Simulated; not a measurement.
# LiCl: a closer look at a trial structure

Aim: for this structure of LiCl, see whether it has a gap, which orbitals make up the states near it and how charge is shared, tighten the relaxation, compute its phonons and locate the band edges and the effective masses.

Computed with an electronic-structure code (DFT PBE, scalar-relativistic, plane waves, PAW, unless a step's input says otherwise).

1 further run of the same task is left out (set aside as unsound or not needed).

### 1 The structure to begin with

It takes space group P6_422 (No. 181, hexagonal). The conventional cell has a = 3.769 Å, b = 3.769 Å, c = 9.252 Å, α = 90.00°, β = 90.00°, γ = 120.00°. Li (site symmetry 222) has 4 Cl at 2.44 Å as nearest neighbours. Cl (site symmetry 222) has 4 Li at 2.44 Å as nearest neighbours.

Coordinates:

```xyz
6
Lattice="3.7693 0.0000 0.0000 -1.8847 3.2643 0.0000 0.0000 0.0000 9.2520" Properties=species:S:1:pos:R:3 pbc="T T T"
Li   -0.9423    1.6322    3.0840
Li    1.8847    0.0000    0.0000
Li    0.9423    1.6322    6.1680
Cl    0.9423    1.6322    1.5420
Cl   -0.9423    1.6322    7.7100
Cl    1.8847    0.0000    4.6260
```

It is the end of an earlier relaxation with the same method, from a generated guess; it is a trial structure. At a tolerance of 0.02 Å it has space group P6_422 (No. 181); it has 18.97 Å³/atom, an uncorrected energy of -1.82 eV/atom over the elements.

### 2 Bands, states and charges

Input file input.yaml:

```yaml
crystal:
  lattice:
    - [3.7693065211, 0.0, 0.0]
    - [-1.8846532606, 3.2643152019, 0.0]
    - [0.0, 0.0, 9.2519529689]
  atoms:
    - { symbol: Li, position: [0.0, 0.5, 0.3333333333] }
    - { symbol: Li, position: [0.5, 0.0, 0.0] }
    - { symbol: Li, position: [0.5, 0.5, 0.6666666667] }
    - { symbol: Cl, position: [0.5, 0.5, 0.1666666667] }
    - { symbol: Cl, position: [0.0, 0.5, 0.8333333333] }
    - { symbol: Cl, position: [0.5, 0.0, 0.5] }
basis:
  ecutwfc: 420
kpoints:
  mp_grid: { grid: [6, 6, 4] }
  band_path:
    path:
      - [[0.0, 0.0, 0.0], [0.5, 0.0, 0.0], [0.33333333, 0.33333333, 0.0], [0.0, 0.0, 0.0], [0.0, 0.0, 0.5], [0.5, 0.0, 0.5], [0.33333333, 0.33333333, 0.5], [0.0, 0.0, 0.5]]
      - [[0.5, 0.0, 0.5], [0.5, 0.0, 0.0]]
      - [[0.33333333, 0.33333333, 0.5], [0.33333333, 0.33333333, 0.0]]
    npoints: 14
hamiltonian:
  xc: pbe
scf:
  occupations: { method: gaussian, width: 0.02 }
  n_extra_bands: 15
output:
  forces: true
  stress: true
  eigenvalues: true
  populations: true
  dos: { projected: true, de: 0.02, nscf_kmesh: { grid: [9, 9, 6] } }
  bader: true
```

Launch:

```sh
dft run input.yaml --threads 1 --pin off --max-ram 2560MiB --backend cpu --events-out ev --progress --plain --runs-dir out
```

Log:

```text
Warning: RAYON_NUM_THREADS=1 ignored (pool sized by the plan → 1); use --threads N
scf.n_extra_bands = 15 over 15 filled bands (N_el = 30.0): the run solves 30 bands
Engine: dft, x86_64-unknown-linux-gnu
Pseudopotentials: kind: paw
Pseudopotential: Li, paw, valence charge 3, recommended cutoff 420 eV (normal), Li.paw
Pseudopotential: Cl, paw, valence charge 7, recommended cutoff 420 eV (normal), Cl.paw
Functional definition: PBE
  parameter kappa = 0.804
  parameter beta = 0.06672455060314922
  exchange = pbe_x(kappa = kappa, mu = beta*pi^2/3)
  correlation = pbe_c(beta = beta)
Crystal: 6 atoms, lattice volume = 113.838 Å³
Basis set: ecut = 420 eV, 2227 PW (Γ), exchange–correlation on 54×54×128 points (8 copies of the dense FFT grid, shifted against one another)
Bands: 30, of which v1, the nominal top of the filled ones, is band 15 counted from 1 (14 counted from 0)
Symmetry: 12 space group operations
Space group: P6422 (ITA 181), of the structure as read, at distance tolerance 4.8e-5 Å
k-points: 21 of 144 (time reversal used)
Non-local potential: Li, projectors of the file, l = 0: 3, l = 1: 2, l = 2: 1
Non-local potential: Cl, projectors of the file, l = 0: 2, l = 1: 2, l = 2: 2
PAW form: soft (Blöchl's): semilocal exchange-correlation on the pseudo side does not see the compensation charge
PAW one-centre angular grid: Li, 110 points (default); XC on 64 Gauss nodes
PAW one-centre angular grid: Cl, 110 points (default); XC on 64 Gauss nodes
Initial density: superposition of atomic densities (neutral atoms: chi_scale 0, normalization atom), corrected by the library's trained network
Initial wavefunctions: pseudopotential atomic-orbital guess
Functional: x = pbe(κ = 0.804, μ = 0.2195149727645171), c = pbe(β = 0.06672455060314922)
SCF iter   1: F=—  HF=-3863.304474 eV  |F-HF|=—  |Δ(HF+E_count)|=         —  Δρ=4.36e-4  dr2=9.73e-5  ethr=1.77e-3  ⟨swp⟩=6.6  Hψ=3132  notcnv=0  defer=20
preconditioner: auto → Resta (q_TF=auto, 2.185 Å⁻¹)  ε∞=2.3  [insulator: Δε(μ)=5.704 eV  Ē_g=14.674 eV  σ=0.020 eV  W_gap=1.00  n_scr=24 (ndim 8)  ℏωp=17.0 eV  f_vac=0.000  D(μ)=0.00/eV (n_scr^D=0)  ε∞_Penn≈2.3]
SCF iter   2: F=—  HF=-3863.304090 eV  |F-HF|=—  |Δ(HF+E_count)|=   3.84e-4  Δρ=2.92e-4  dr2=9.90e-5  ethr=3.24e-7  ⟨swp⟩=2.6  Hψ=1259  notcnv=0  defer=114
SCF iter   3: F=—  HF=-3863.304087 eV  |F-HF|=—  |Δ(HF+E_count)|=   3.27e-6  Δρ=1.30e-4  dr2=1.77e-5  ethr=3.24e-7  ⟨swp⟩=2.1  Hψ=649  notcnv=0  defer=114
SCF iter   4: F=—  HF=-3863.304110 eV  |F-HF|=—  |Δ(HF+E_count)|=   2.36e-5  Δρ=4.90e-5  dr2=2.36e-6  ethr=5.91e-8  ⟨swp⟩=2.0  Hψ=711  notcnv=0  defer=114
SCF iter   5: F=—  HF=-3863.304110 eV  |F-HF|=—  |Δ(HF+E_count)|=   2.38e-7  Δρ=2.25e-5  dr2=5.35e-7  ethr=7.86e-9  ⟨swp⟩=2.2  Hψ=633  notcnv=0  defer=114
SCF iter   6: F=-3863.304110 eV  HF=-3863.304110 eV  |F-HF|=4.17e-8  |Δ(HF+E_count)|=   1.42e-7  Δρ=7.16e-6  dr2=5.95e-8  ethr=3.33e-10  ⟨swp⟩=7.1  Hψ=3087  notcnv=0
SCF 1 converged in 6 iterations: F = -3863.304110 eV  dr2 = 5.95e-8
NSCF: frozen V_eff on 129 k-points
NSCF: frozen V_eff on 48 k-points
SCF converged after 6 iterations
Free energy (F): -3863.304110 eV
Harris-Foulkes:  -3863.304110 eV  (|F-HF|=4.17e-8)
Internal energy: -3863.304110 eV  (E = F + TS)
E sigma→0 (E₀):  -3863.304110 eV
Fermi energy:    3.640303 eV
--- Per-component energies (eV) ---
  E_band       = -335.414555
  E_kinetic    = 550.566572
  E_local      = -1087.287681  (includes V_loc(G=0)·N_el)
  E_nonlocal   = -14.159808
  E_hartree    = 327.331406
  E_xc         = -355.448020
  E_vxc        = -409.954771  (∫ρ·V_xc dr)
  E_paw        = -2041.322809  (= ΣΔE_a)
  E_vpaw       = -29.237296  (= ΣTr[D̂ρ^β])
  E_aug_tail   = 0.000336  (compensation charges beyond the density's cutoff)
  E_ewald      = -1242.984107
  E_smearing   = -0.000000  (= −TS)
  E_closure    = 0.000000  (closes the sum)
  Σ components = -3863.304110   (vs F -3863.304110, Δ=0.00e0)
--- Forces (eV/Å), atoms counted from 1 ---
  atom   1  Li     0.00000000    -0.00000000     0.00000000
  atom   2  Li    -0.00000000     0.00000000     0.00000000
  atom   3  Li     0.00000000     0.00000000    -0.00000000
  atom   4  Cl    -0.00000000     0.00000000     0.00000000
  atom   5  Cl    -0.00000000    -0.00000000     0.00000000
  atom   6  Cl     0.00000000     0.00000000    -0.00000000
  max |Σ_I F_I| component: 5.78e-18 eV/Å
--- Stress (GPa, compression-positive) ---
        0.002605       0.000000       0.000000
        0.000000       0.002605       0.000000
        0.000000       0.000000       0.001844
  P = ⅓ Tr σ = 0.0024 GPa (0.024 kbar)
--- Band table (eV; the first three rows and the last of 21) ---
  k-point 0: bands = ["-42.7199", "-42.7184", "-42.7184", "-12.3724", "-12.0683", "-12.0683", "-1.2437", "-1.2437", "0.0335", "0.4486", "0.4486", "0.5785", "0.6449", "0.6449", "0.7892", "6.4914", "7.6279", "7.6279", "11.2154", "11.2154", "11.5399", "11.5399", "12.0482", "12.2610", "12.3983", "12.4155", "12.4155", "12.7905", "12.7905", "13.0527"]
  k-point 1: bands = ["-42.7198", "-42.7189", "-42.7180", "-12.3468", "-12.1742", "-11.9875", "-1.6048", "-0.7130", "0.0681", "0.3031", "0.3773", "0.5583", "0.6145", "0.6908", "0.7755", "6.6914", "7.5324", "7.5561", "10.9183", "11.2387", "11.7807", "11.7905", "12.0777", "12.1273", "12.1886", "12.2409", "12.5028", "12.6583", "13.1524", "13.3377"]
  k-point 2: bands = ["-42.7194", "-42.7194", "-42.7179", "-12.2754", "-12.2754", "-11.9572", "-1.7324", "-0.1193", "-0.1193", "0.1650", "0.1650", "0.5882", "0.6151", "0.7390", "0.7390", "7.1458", "7.1458", "7.5112", "11.1485", "11.1816", "11.1816", "12.0268", "12.0621", "12.0621", "12.0975", "12.7887", "12.8247", "12.8247", "12.9064", "12.9064"]
  k-point 20: bands = ["-42.7181", "-42.7175", "-42.7175", "-11.9415", "-11.7936", "-11.7936", "-1.2610", "-1.2610", "-1.2464", "-0.9106", "-0.9106", "-0.3669", "-0.2507", "-0.2507", "0.3494", "8.6057", "8.8824", "8.9984", "8.9984", "10.6480", "10.6480", "10.8634", "11.2439", "11.2439", "11.8742", "12.4415", "12.4415", "15.3410", "15.3410", "15.6022"]
--- Löwdin populations: 6 sites ---
  site symbol       q [e]
     0     Li      2.3092
     1     Li      2.3092
     2     Li      2.3092
     3     Cl      7.6333
     4     Cl      7.6333
     5     Cl      7.6333
  spilling = 0.005749 (of n_electrons = 30.000000)
--- Bader charges: 6 sites ---
  site symbol  charge [e]  shift [e]
     0     Li      0.8979     0.0005
     1     Li      0.8978     0.0005
     2     Li      0.8978     0.0005
     3     Cl     -0.8979     0.0005
     4     Cl     -0.8978     0.0005
     5     Cl     -0.8978     0.0005
  estimated error of the sums over rays = 2.0e-4 e
```

It took 30 s on 1 thread of AMD EPYC 9R45 (Zen 5), shared host; peak memory 0.54 GiB.

Site by site:

```
atom  Löwdin electrons  Bader charge (e)  Bader volume (Å³)
 Li1              2.31             +0.90                4.0
 Li2              2.31             +0.90                4.0
 Li3              2.31             +0.90                4.0
 Cl4              7.63             -0.90               33.9
 Cl5              7.63             -0.90               33.9
 Cl6              7.63             -0.90               33.9
```

The Löwdin counts miss 0.17 of the 30 electrons, which the atomic orbitals do not span, so they are no charges.

From bands.tsv, the levels nearest the gap at the path's corners, in eV from the valence-band top:

```tsv
point	band 12	band 13	band 14	band 15	band 16	band 17	band 18	band 19
Γ	-0.21	-0.14	-0.14	0.00	5.70	6.84	6.84	10.43
M	-0.87	-0.81	-0.58	-0.33	6.52	7.50	7.72	8.44
K	-1.49	-1.04	-0.67	-0.67	7.73	7.73	8.48	9.19
Γ	-0.21	-0.14	-0.14	0.00	5.70	6.84	6.84	10.43
A	-0.20	-0.17	-0.05	-0.05	6.36	6.36	6.72	10.36
L	-0.77	-0.62	-0.49	-0.44	6.87	7.51	7.56	7.98
H	-1.16	-1.04	-1.04	-0.44	7.82	8.09	8.21	8.21
A	-0.20	-0.17	-0.05	-0.05	6.36	6.36	6.72	10.36
L	-0.77	-0.62	-0.49	-0.44	6.87	7.51	7.56	7.98
M	-0.87	-0.81	-0.58	-0.33	6.52	7.50	7.72	8.44
H	-1.16	-1.04	-1.04	-0.44	7.82	8.09	8.21	8.21
K	-1.49	-1.04	-0.67	-0.67	7.73	7.73	8.48	9.19
```

Highest filled and lowest empty level along the path:

```
distance (1/Å)  highest filled (eV)  lowest empty (eV)
          0.00                 0.00               5.70
          0.28                -0.11               6.23
          0.55                -0.19               6.90
          0.82                -0.31               6.60
          1.04                -0.34               6.56
          1.20                -0.43               6.86
          1.36                -0.54               7.31
          1.52                -0.67               7.73
          1.84                -0.40               7.53
          2.15                -0.21               6.94
          2.47                -0.07               5.90
          2.68                 0.00               5.72
          2.77                -0.01               5.85
          2.87                -0.03               6.08
          2.97                -0.05               6.36
          3.24                -0.16               6.81
          3.52                -0.32               7.12
          3.79                -0.43               6.90
          4.01                -0.47               6.91
          4.17                -0.44               7.24
          4.33                -0.44               7.74
          4.49                -0.44               7.82
          4.80                -0.46               7.48
          5.12                -0.39               7.22
          5.44                -0.11               6.53
          5.62                -0.43               6.86
          5.72                -0.38               6.74
          5.82                -0.34               6.60
          5.91                -0.33               6.53
          5.99                -0.44               7.79
          6.08                -0.48               7.70
          6.18                -0.56               7.68
          6.28                -0.67               7.73
```

States per cell in windows of 1 eV, from dos.tsv and pdos.tsv (zero at the valence-band top):

| from | to | total | Li 2s | Cl 3p |
| --- | --- | --- | --- | --- |
| -2 | -1 | 5.77 | 0.21 | 5.45 |
| -1 | 0 | 8.80 | 0.06 | 8.65 |
| 0 | 1 | 0.00 | 0.00 | 0.00 |
| 1 | 2 | 0.00 | 0.00 | 0.00 |
| 2 | 3 | 0.00 | 0.00 | 0.00 |
| 3 | 4 | 0.00 | 0.00 | 0.00 |
| 4 | 5 | 0.00 | 0.00 | 0.00 |
| 5 | 6 | 0.02 | 0.01 | 0.00 |
| 6 | 7 | 0.95 | 0.40 | 0.05 |
| 7 | 8 | 3.88 | 1.22 | 0.15 |
| 8 | 9 | 3.11 | 0.59 | 0.08 |
| 9 | 10 | 5.89 | 1.28 | 0.17 |

A further 15 or so states lie below the table's range.

### 3 Relaxing to 0.001 eV/Å, on the response runs' mesh and smearing

Input file input.yaml:

```yaml
crystal:
  lattice:
    - [3.7693065211, 0.0, 0.0]
    - [-1.8846532606, 3.2643152019, 0.0]
    - [0.0, 0.0, 9.2519529689]
  atoms:
    - { symbol: Li, position: [0.0, 0.5, 0.3333333333] }
    - { symbol: Li, position: [0.5, 0.0, 0.0] }
    - { symbol: Li, position: [0.5, 0.5, 0.6666666667] }
    - { symbol: Cl, position: [0.5, 0.5, 0.1666666667] }
    - { symbol: Cl, position: [0.0, 0.5, 0.8333333333] }
    - { symbol: Cl, position: [0.5, 0.0, 0.5] }
basis:
  ecutwfc: 420
kpoints:
  mp_grid: { grid: [6, 6, 4] }
hamiltonian:
  xc: pbe
scf:
  occupations: { method: fixed }
output:
  forces: true
  stress: true
  eigenvalues: true
relax:
  adjacent_minimum: "off"
  f_tol: 0.001
  max_steps: 60
  cell: { stress_tol: 0.01 }
```

Launch:

```sh
dft run input.yaml --threads 1 --pin off --max-ram 2560MiB --backend cpu --events-out ev --progress --plain --runs-dir out
```

Log (excerpt; [...] marks lines left out):

```text
Warning: RAYON_NUM_THREADS=1 ignored (pool sized by the plan → 1); use --threads N
[...]
[... 4 set-up lines as earlier in the session ...]
[...]
Crystal: 6 atoms, lattice volume = 113.838 Å³
Basis set: ecut = 420 eV, 2227 PW (Γ), exchange–correlation on 54×54×128 points (8 copies of the dense FFT grid, shifted against one another)
Bands: 21, of which v1, the nominal top of the filled ones, is band 15 counted from 1 (14 counted from 0)
[... 2 set-up lines as earlier in the session ...]
k-points: 21 of 144 (time reversal used)
[...]
--- Band table (eV; the first three rows and the last of 21) ---
  k-point 0: bands = ["-42.7199", "-42.7184", "-42.7184", "-12.3723", "-12.0682", "-12.0682", "-1.2436", "-1.2436", "0.0336", "0.4486", "0.4486", "0.5786", "0.6451", "0.6451", "0.7894", "6.4914", "7.6279", "7.6279", "11.2155", "11.2155", "11.5399"]
[...]
--- Relaxed structure (1 steps of the walk, 1 accepted, 1 SCFs on fresh bases) ---
  F+E_penalty+E_count = -3863.30410996 eV   max|allowed force component| = 1.748e-17 eV/Å   (the final SCF, on the basis selected at the relaxed cell)
  cell:  # Å, volume = 113.8379 Å³
    - [3.7693065210867527, 2.8867636844448497e-11, 0.0]
    - [-1.8846532605683761, 3.264315201897039, 0.0]
    - [0.0, 0.0, 9.2519529689]
  atoms:
    - { symbol: Li, position: [0.0, 0.5, 0.3333333333333333] }
    - { symbol: Li, position: [0.5, 0.0, 0.0] }
    - { symbol: Li, position: [0.5, 0.49999999999999994, 0.6666666666666666] }
    - { symbol: Cl, position: [0.5, 0.49999999999999994, 0.16666666666666666] }
    - { symbol: Cl, position: [0.0, 0.5, 0.8333333333333333] }
    - { symbol: Cl, position: [0.5, 0.0, 0.5] }
```

It took 2.8 s on 1 thread of AMD EPYC 9R45 (Zen 5), shared host; peak memory 0.4 GiB.

Relaxation path:

```csv
step,energy from step 1 (eV/cell),largest force component (eV/Å),pressure (GPa),volume (Å³)
1,0.0000,0.0000,0.00,113.84
2,0.0000,0.0000,0.00,113.84
```

Step 1 is the start. Step 2 repeats the geometry before it on a plane-wave basis chosen anew for that cell, so its energy need not be comparable with the rows above.

|  | before | after | change |
| --- | --- | --- | --- |
| a (Å) | 3.769 | 3.769 | 0.0 % |
| b (Å) | 3.769 | 3.769 | 0.0 % |
| c (Å) | 9.252 | 9.252 | 0.0 % |
| volume (Å³/atom) | 18.97 | 18.97 | 0.0 % |
| shortest distance (Å) | 2.435 | 2.435 | 0.0 % |
| space group (0.01 Å) | P6_422 | P6_422 | same |

The run keeps the 12 symmetry operations of the start, so it could not have lowered the symmetry.

[end of part 1 of 2]
